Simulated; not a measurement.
# CH3F3Si: single points with varied inputs, part 2 of 2

Gaussian basis; the settings change from run to run.

## 6. r2SCANh/def2-mTZVPP

This run has a grid of angular degree 23, D3(BJ) dispersion.

in.yaml reads:

```yaml
crystal:
  periodic: [false, false, false]
  atoms:
    - {symbol: F, position_ang: [0.413171, -1.058939, 1.536712]}
    - {symbol: C, position_ang: [0.628450, -0.665663, 0.268536]}
    - {symbol: F, position_ang: [0.562567, -1.768632, -0.498709]}
    - {symbol: F, position_ang: [1.897157, -0.222708, 0.207232]}
    - {symbol: Si, position_ang: [-0.636071, 0.683899, -0.295756]}
    - {symbol: H, position_ang: [-0.479045, 1.842543, 0.611797]}
    - {symbol: H, position_ang: [-0.305187, 1.040307, -1.693698]}
    - {symbol: H, position_ang: [-1.988743, 0.092094, -0.191816]}
basis:
  gaussian: {orbitals: def2-mTZVPP, final_grid: {core_spheres: 8, valence_spheres: 7, degree: 23}}
hamiltonian: {xc: {name: r2SCANh}, dispersion: d3bj}
output: {forces: true}
```

Run with:

```
$ dft run in.yaml --threads 4 --pin off --events-out ev --progress --plain --max-ram 10444MiB
```

The log of the run:

```text
Warning: the engine holds no damping parameters fitted to this dispersion correction and functional, so the run takes those fitted to r2scanh beside the three-body term, which d3bj leaves out (hamiltonian.dispersion, under Limitations)
Functional definition: r2SCANh
  name "r2SCANh"
  cite "Bursch, Neugebauer, Ehlert & Grimme, J. Chem. Phys. 156, 134105 (2022) doi:10.1063/5.0086040"
  cite "Furness, Kaplan, Ning, Perdew & Sun, J. Phys. Chem. Lett. 11, 8208 (2020) doi:10.1021/acs.jpclett.0c02405"
  cite "Furness, Kaplan, Ning, Perdew & Sun, J. Phys. Chem. Lett. 11, 9248 (2020) doi:10.1021/acs.jpclett.0c03077"
  parent r2scan
  parameter a = 0.1
  parameter k0 = 0.174
  parameter k1 = 0.065
  parameter a1 = 4.9479
  exchange = (1 - a)*r2scan_x(k0 = k0, k1 = k1, a1 = a1) + a*exact_x
  correlation = r2scan_c
1058 factors; their error is unknown
mean field evaluation 1: about -17111.0580 eV, gradient 3.6e1 eV
mean field evaluation 2: about -17109.7811 eV, gradient 4.9e1 eV
mean field evaluation 4: about -17112.6898 eV, gradient 1.2e0 eV
mean field evaluation 8: about -17112.7151 eV, gradient 1.5e-1 eV
mean field evaluation 16: about -17112.7151 eV, gradient 1.4e-5 eV
mean field -17112.71510013 eV, -628.8806805147 hartree, gradient 1.4e-5 eV, S^2 0.000000; 0 other end points of the search recorded, 0 dependent functions left out
the calculation of the forces begins
reference -17112.71510901 eV, -628.8806808411 hartree; 25, 25 occupied and 108, 108 virtual orbitals, 1058 factors
Total energy: -17112.75051042 eV, -628.8819818192 hartree
Atom 0 at     0.413171    -1.058939     1.536712 Å, force    -0.031729    -0.094341     0.266242 eV/Å
Atom 1 at     0.628450    -0.665663     0.268536 Å, force    -0.286524     0.301104    -0.116985 eV/Å
Atom 2 at     0.562567    -1.768632    -0.498709 Å, force     0.003456    -0.246781    -0.156463 eV/Å
Atom 3 at     1.897157    -0.222708     0.207232 Å, force     0.282058     0.075732    -0.008644 eV/Å
Atom 4 at    -0.636071     0.683899    -0.295756 Å, force    -0.014806     0.013336    -0.001520 eV/Å
Atom 5 at    -0.479045     1.842543     0.611797 Å, force    -0.003657    -0.054419    -0.040044 eV/Å
Atom 6 at    -0.305187     1.040307    -1.693698 Å, force    -0.012149    -0.017980     0.061516 eV/Å
Atom 7 at    -1.988743     0.092094    -0.191816 Å, force     0.063351     0.023350    -0.004101 eV/Å
Dipole moment:    -0.293781     0.313312    -0.130697 e Å
```

It took 1.4 s on 4 threads of Arm Neoverse V2, shared host; peak memory 0.28 GiB.

Largest force 0.432 eV/Å, dipole 2.16 D.

## 7. B97/6-31++G**

Changes to in.yaml since step 6:

```diff
@@ -12,4 +12,4 @@
 basis:
-  gaussian: {orbitals: def2-mTZVPP, final_grid: {core_spheres: 8, valence_spheres: 7, degree: 23}}
-hamiltonian: {xc: {name: r2SCANh}, dispersion: d3bj}
+  gaussian: {orbitals: "6-31++G**"}
+hamiltonian: {xc: {name: B97}}
 output: {forces: true}
```

The command is unchanged.

The log of the run:

```text
Functional definition: B97
  name "B97"
  cite "Becke, J. Chem. Phys. 107, 8554 (1997) doi:10.1063/1.475007"
  parameter cx = 0.1943
  parameter cx0 = 0.8094
  parameter cx1 = 0.5073
  parameter cx2 = 0.7481
  parameter css0 = 0.1737
  parameter css1 = 2.3487
  parameter css2 = -2.4868
  parameter cos0 = 0.9454
  parameter cos1 = 0.7471
  parameter cos2 = -4.5961
  exchange = spin_sum(e_x_unif_s*poly(b97_u_x, cx0, cx1, cx2)) + cx*exact_x
  correlation = spin_sum(e_c_pw_same_spin*poly(b97_u_same, css0, css1, css2))
      + integral(e_c_pw_opposite_spin*poly(b97_u_opposite, cos0, cos1, cos2))
983 factors; integrals over basis functions are off by at most 1.3e-3 eV
mean field evaluation 1: about -17107.8000 eV, gradient 3.6e1 eV
mean field evaluation 2: about -17106.6188 eV, gradient 4.7e1 eV
mean field evaluation 4: about -17109.6656 eV, gradient 1.2e0 eV
mean field evaluation 8: about -17109.8094 eV, gradient 7.8e-2 eV
mean field evaluation 16: about -17109.8094 eV, gradient 1.0e-5 eV
mean field -17109.80939366 eV, -628.7738977718 hartree, gradient 1.0e-5 eV, S^2 0.000000; 0 other end points of the search recorded, 0 dependent functions left out
the calculation of the forces begins
reference -17109.80944100 eV, -628.7738995113 hartree; 25, 25 occupied and 92, 92 virtual orbitals, 983 factors
Total energy: -17109.80944100 eV, -628.7738995113 hartree
Atom 0 at     0.413171    -1.058939     1.536712 Å, force    -0.127007    -0.219983     0.721495 eV/Å
Atom 1 at     0.628450    -0.665663     0.268536 Å, force    -0.389749     0.417293    -0.176155 eV/Å
Atom 2 at     0.562567    -1.768632    -0.498709 Å, force    -0.040476    -0.624154    -0.438033 eV/Å
Atom 3 at     1.897157    -0.222708     0.207232 Å, force     0.718700     0.255068    -0.035970 eV/Å
Atom 4 at    -0.636071     0.683899    -0.295756 Å, force    -0.148828     0.158527    -0.065984 eV/Å
Atom 5 at    -0.479045     1.842543     0.611797 Å, force     0.002463     0.016658     0.013142 eV/Å
Atom 6 at    -0.305187     1.040307    -1.693698 Å, force     0.004401     0.005286    -0.020246 eV/Å
Atom 7 at    -1.988743     0.092094    -0.191816 Å, force    -0.019504    -0.008695     0.001753 eV/Å
Dipole moment:    -0.311927     0.332712    -0.138879 e Å
```

It took 3 s on 4 threads of Arm Neoverse V2, shared host; peak memory 0.26 GiB.

Largest force 0.765 eV/Å, dipole 2.29 D.

## 8. PBEsol/x2c-TZVPPall

Changes to in.yaml since step 7:

```diff
@@ -12,4 +12,3 @@
 basis:
-  gaussian: {orbitals: "6-31++G**"}
-hamiltonian: {xc: {name: B97}}
-output: {forces: true}
+  gaussian: {orbitals: x2c-TZVPPall}
+hamiltonian: {xc: {name: PBEsol}}
```

Same command.

The log of the run:

```text
Functional definition: PBEsol
  name "PBEsol"
  cite "Perdew et al., Phys. Rev. Lett. 100, 136406 (2008) doi:10.1103/PhysRevLett.100.136406"
  cite "Perdew, Burke & Ernzerhof, Phys. Rev. Lett. 77, 3865 (1996) doi:10.1103/PhysRevLett.77.3865"
  parent pbesol
  exchange = pbesol_x
  correlation = pbesol_c
1127 factors; their error is unknown
mean field evaluation 1: about -17084.4131 eV, gradient 3.5e1 eV
mean field evaluation 2: about -17083.1232 eV, gradient 5.1e1 eV
mean field evaluation 4: about -17086.2942 eV, gradient 2.4e0 eV
mean field evaluation 8: about -17086.3025 eV, gradient 1.4e-2 eV
mean field evaluation 16: about -17086.2798 eV, gradient 2.2e-5 eV
mean field -17086.27982757 eV, -627.9092021666 hartree, gradient 2.2e-5 eV, S^2 0.000000; 0 other end points of the search recorded, 0 dependent functions left out
reference -17086.27986083 eV, -627.9092033890 hartree; 25, 25 occupied and 183, 183 virtual orbitals, 1127 factors
Total energy: -17086.27986083 eV, -627.9092033890 hartree
Relativity: scalar
```

It took 1.3 s on 4 threads of Arm Neoverse V2, shared host.

## 9. revPBE0/aug-cc-pVTZ

Set apart from the defaults: a grid of angular degree 47, D3(BJ) dispersion.

Changes to in.yaml since step 8:

```diff
@@ -12,3 +12,3 @@
 basis:
-  gaussian: {orbitals: x2c-TZVPPall}
-hamiltonian: {xc: {name: PBEsol}}
+  gaussian: {orbitals: aug-cc-pVTZ, final_grid: {core_spheres: 20, valence_spheres: 16, degree: 47}}
+hamiltonian: {xc: {name: revPBE0}, dispersion: d3bj}
```

Same command.

The log of the run:

```text
Functional definition: revPBE0
  name "revPBE0"
  cite "Zhang & Yang, Phys. Rev. Lett. 80, 890 (1998) doi:10.1103/PhysRevLett.80.890"
  cite "Adamo & Barone, J. Chem. Phys. 110, 6158 (1999) doi:10.1063/1.478522"
  cite "Perdew, Burke & Ernzerhof, Phys. Rev. Lett. 77, 3865 (1996) doi:10.1103/PhysRevLett.77.3865"
  parameter a = 0.25
  parameter kappa = 1.245
  parameter beta = 0.06672455060314922
  exchange = (1 - a)*pbe_x(kappa = kappa, mu = beta*pi^2/3) + a*exact_x
  correlation = pbe_c(beta = beta)
1376 factors; their error is unknown
mean field evaluation 1: about -17110.2208 eV, gradient 3.6e1 eV
mean field evaluation 2: about -17109.4024 eV, gradient 4.5e1 eV
mean field evaluation 4: about -17111.8583 eV, gradient 1.2e0 eV
mean field evaluation 8: about -17111.9004 eV, gradient 3.0e-1 eV
mean field evaluation 16: about -17111.9005 eV, gradient 1.7e-5 eV
mean field -17111.90046632 eV, -628.8507432744 hartree, gradient 1.7e-5 eV, S^2 0.000000; 0 other end points of the search recorded, 0 dependent functions left out
reference -17111.90051670 eV, -628.8507451258 hartree; 25, 25 occupied and 278, 278 virtual orbitals, 1376 factors
Total energy: -17112.18336860 eV, -628.8611397416 hartree
```

It took 4.7 s on 4 threads of Arm Neoverse V2, shared host; peak memory 0.69 GiB.

## 10. CAM-B3LYP/def2-mTZVPP

Changes to in.yaml since step 9:

```diff
@@ -12,3 +12,3 @@
 basis:
-  gaussian: {orbitals: aug-cc-pVTZ, final_grid: {core_spheres: 20, valence_spheres: 16, degree: 47}}
-hamiltonian: {xc: {name: revPBE0}, dispersion: d3bj}
+  gaussian: {orbitals: def2-mTZVPP}
+hamiltonian: {xc: {name: CAM-B3LYP}}
```

Same command.

The log of the run:

```text
Functional definition: CAM-B3LYP
  name "CAM-B3LYP"
  cite "Yanai, Tew & Handy, Chem. Phys. Lett. 393, 51 (2004) doi:10.1016/j.cplett.2004.06.011"
  cite "Iikura, Tsuneda, Yanai & Hirao, J. Chem. Phys. 115, 3540 (2001) doi:10.1063/1.1383587"
  cite "Becke, Phys. Rev. A 38, 3098 (1988) doi:10.1103/PhysRevA.38.3098"
  cite "Lee, Yang & Parr, Phys. Rev. B 37, 785 (1988) doi:10.1103/PhysRevB.37.785"
  cite "Vosko, Wilk & Nusair, Can. J. Phys. 58, 1200 (1980) doi:10.1139/p80-159"
  parameter alpha = 0.19
  parameter beta = 0.46
  parameter omega = 0.33/bohr
  parameter ac = 0.81
  # Exact exchange under (alpha + beta erf(omega r))/r, Becke's under what is left of 1/r.
  exchange = (1 - alpha - beta)*b88_x + beta*b88_x_sr(omega) + alpha*exact_x + beta*exact_x_lr(omega)
  correlation = (1 - ac)*vwn5_c + ac*lyp_c
1058 factors; their error is unknown
358 factors; integrals over basis functions are off by at most 7.8e-6 eV
mean field evaluation 1: about -17113.4349 eV, gradient 4.1e1 eV
mean field evaluation 2: about -17112.4593 eV, gradient 5.2e1 eV
mean field evaluation 4: about -17115.7302 eV, gradient 8.4e-1 eV
mean field evaluation 8: about -17115.7910 eV, gradient 1.5e-1 eV
mean field -17115.79103829 eV, -628.9937191573 hartree, gradient 8.1e-5 eV, S^2 0.000000; 0 other end points of the search recorded, 0 dependent functions left out
reference -17115.79114564 eV, -628.9937231023 hartree; 25, 25 occupied and 108, 108 virtual orbitals, 1058 factors
Total energy: -17115.79114564 eV, -628.9937231023 hartree
```

Run time: 1.1 s. Hardware: 4 threads of Arm Neoverse V2, shared host; peak memory 0.33 GiB.

## 11. The runs in one table

```
                level  charge  multiplicity  geometry  functions  energy (eV)   time
  CAM-B3LYP/def2-TZVP       0             1   relaxed        179   -17116.168  1.9 s
   LC-wPBE/def2-TZVPP       0             3   relaxed        208   -17102.571   13 s
r2SCAN50/ANO-RCC-VTZP       0             1    shaken        196   -17131.237  5.5 s
   B3LYP/ANO-RCC-VTZP       0             1    shaken        196   -17142.289  3.3 s
  r2SCANh/def2-mTZVPP       0             1   relaxed        133   -17112.751  1.4 s
        B97/6-31++G**       0             1   relaxed        117   -17109.809    3 s
  PBEsol/x2c-TZVPPall       0             1   relaxed        208   -17086.280  1.3 s
  revPBE0/aug-cc-pVTZ       0             1   relaxed        303   -17112.183  4.7 s
CAM-B3LYP/def2-mTZVPP       0             1   relaxed        133   -17115.791  1.1 s
```

## 12. What came out

The summary covers parts 1 to 2.

| quantity | value |
| --- | --- |
| runs | 9 |
| quickest | CAM-B3LYP/def2-mTZVPP, 1.1 s |
| slowest | LC-wPBE/def2-TZVPP, 13 s |
| spread of total energies, same state and geometry | 29.9 eV |
| dipole, same state and geometry | 2.16 to 2.29 D |

What this shows: Run time spans a factor of 12, from CAM-B3LYP/def2-mTZVPP to LC-wPBE/def2-TZVPP. The jobs differ in tasks and options as well as level. The totals spread over 30 eV; they can't be compared across methods or bases. Some of these runs are scalar-relativistic and others not, which shifts the totals of all-electron atoms past neon by eV; core potentials, where a basis has them, take the core out of the total altogether. At the PBE0-D4/def2-TZVP geometry and in the same state, runs without warnings or point charges leave forces up to 0.76 eV/Å (B97/6-31++G**), against 31.0 eV/Å where the atoms were moved. At that geometry and state the dipole changes by 6 % between the lowest and highest value.
